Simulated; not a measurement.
## CrRh3: convergence with smearing width

The system is CrRh3.

```xyz
4
Lattice="3.7906 0.0000 0.0000 0.0000 3.7906 0.0000 0.0000 0.0000 3.7906" Properties=species:S:1:pos:R:3 pbc="T T T"
Rh    1.8953    0.0000    1.8953
Rh    1.8953    1.8953    0.0000
Rh    0.0000    1.8953    1.8953
Cr    0.0000    0.0000    0.0000
```

The cell comes from a database or a generator and needn't be the stable form of this composition.

| Property | Result |
| --- | --- |
| Program | unnamed code |
| Task | convergence study |
| Functional | LDA |
| Potentials or basis | built-in PAW |
| Cutoff | 420 eV (not typed: the program's choice for these potentials) |
| k mesh | 6 × 6 × 6 |
| Occupations | methfessel-paxton, width 0.3 eV |
| Spin | non-collinear spin, ferromagnetic start, spin-orbit coupling |
| Starting moments | [[0.346, 0.346, 0.346], [0.346, 0.346, 0.346], [0.346, 0.346, 0.346], [1.732, 1.732, 1.732]] μB |

These are the settings of the first run; the series varies smearing width, with any setting tied to it.

Hardware: 2 threads of Arm Neoverse V2, with other jobs on the host.

```tsv
smearing width	energy less the tightest run, at zero smearing (meV/atom)	pressure (GPa)	absolute moment (μB)	SCF cycles	CPU time (s)	peak memory (GiB)
0.3 eV	-1.77	-16.79	2.18	19	72	0.67
0.2 eV	-0.29	-16.72	2.17	20	83	0.68
0.15 eV	-0.01	-16.72	2.16	19	69	0.67
0.1 eV	-0.09	-16.71	2.15	19	77	0.68
0.05 eV	0.01	-16.70	2.13	18	73	0.68
0.025 eV	0.02	-16.69	2.13	21	90	0.68
0.01 eV	0.00	-16.68	2.13	21	91	0.68
0.005 eV	0.00	-16.68	2.13	19	78	0.67
```

Against the tightest run, the energy stays within 1 meV/atom from 0.2 eV on; the pressure stays within 0.1 GPa from 0.2 eV on; the absolute moment stays within 0.02 μB from 0.05 eV on. Narrower smearing needs a denser k mesh, so at a fixed mesh the narrowest width isn't the most accurate. The tightest run that finished is the yardstick and may itself not be fully converged.

Caveat, for the tightest run too: so large a pressure means that the cell lies far from this level's equilibrium, or that cutoff or potentials fall short; the PAW data sets come from PBE, with cores solved anew for the run's functional, which leaves a small shift of forces and pressure; the thresholds are loose for stress.
